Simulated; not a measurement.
# LuZr: a single-point run

The task is a single-point run on LuZr. The structure is shown as the input types it.

Computed with an electronic-structure code (DFT, PBE, PAW with the program's default frozen-core files, scalar-relativistic, unless a step's input says otherwise).

### 1 Starting point

The structure is hexagonal, space group P-6m2 (No. 187). The conventional cell has a = 2.921 Å, b = 2.921 Å, c = 4.558 Å, α = 90.00°, β = 90.00°, γ = 120.00°. Around Lu (site symmetry -6m2) lie 6 Zr at 2.83 Å and 6 Lu at 2.92 Å. Zr (site symmetry -6m2) is surrounded by 6 Lu at 2.83 Å and 6 Zr at 2.92 Å.

Coordinates:

```cif
data_structure
_symmetry_space_group_name_H-M 'P-6m2'
_symmetry_Int_Tables_number 187
_cell_length_a 2.9207
_cell_length_b 2.9207
_cell_length_c 4.5577
_cell_angle_alpha 90.000
_cell_angle_beta 90.000
_cell_angle_gamma 120.000
_cell_volume 33.67
loop_
_atom_site_label
_atom_site_type_symbol
_atom_site_symmetry_multiplicity
_atom_site_Wyckoff_symbol
_atom_site_fract_x
_atom_site_fract_y
_atom_site_fract_z
_atom_site_occupancy
Lu1 Lu 1 a 0.00000 0.00000 0.00000 1
Zr1 Zr 1 d 0.33333 0.66667 0.50000 1
```

### 2 The run

input.yaml reads:

```yaml
crystal:
  lattice:
    - [2.9207259183, 0.0, 0.0]
    - [-1.4603629592, 2.5294228428, 0.0]
    - [0.0, 0.0, 4.5576927201]
  atoms:
    - { symbol: Lu, position: [0.0, 0.0, 0.0] }
    - { symbol: Zr, position: [0.3333333333, 0.6666666667, 0.5] }
kpoints:
  mp_grid: { grid: [12, 12, 7] }
  band_path:
    path:
      - [0.0, 0.0, 0.0]
      - [0.5, 0.0, 0.0]
      - [0.3333333333, 0.3333333333, 0.0]
      - [0.0, 0.0, 0.0]
      - [0.0, 0.0, 0.5]
      - [0.5, 0.0, 0.5]
      - [0.3333333333, 0.3333333333, 0.5]
      - [0.0, 0.0, 0.5]
      - [0.5, 0.0, 0.5]
    npoints: 6
scf:
  occupations: { method: fermi_dirac, width: 0.05 }
  mixing: { algorithm: broyden, beta: 1.5, ndim: 1, preconditioner: none }
  max_iter: 100
hamiltonian:
  xc: pbe
  pseudopotentials: { kind: paw }
output:
  forces: true
  stress: true
  eigenvalues: true
  populations: true
```

Run with:

```sh
> dft run input.yaml --threads 1 --pin off --max-ram 2048MiB --backend cpu --events-out ev --progress --plain --runs-dir out
```

What it wrote:

```text
Error: invalid value for `scf.mixing.beta`: must be finite and in (0, 1]; got 1.5
```

It took 0.07 s on 1 thread of AMD EPYC 7R43 (Zen 3), shared host; peak memory 0.042 GiB.

### 3 Diagnosis

Nothing was computed: the input was turned down at the start. The line that matters: «invalid value for `scf.mixing.beta`: must be finite and in (0, 1]; got 1.5»

A value lies outside the range that the key allows.

Remedy: set an allowed value.

### 4 What came out

| quantity | value |
| --- | --- |
| ending | refused |
| cause | value out of range |

**Reading.** Nothing from this run should be quoted.
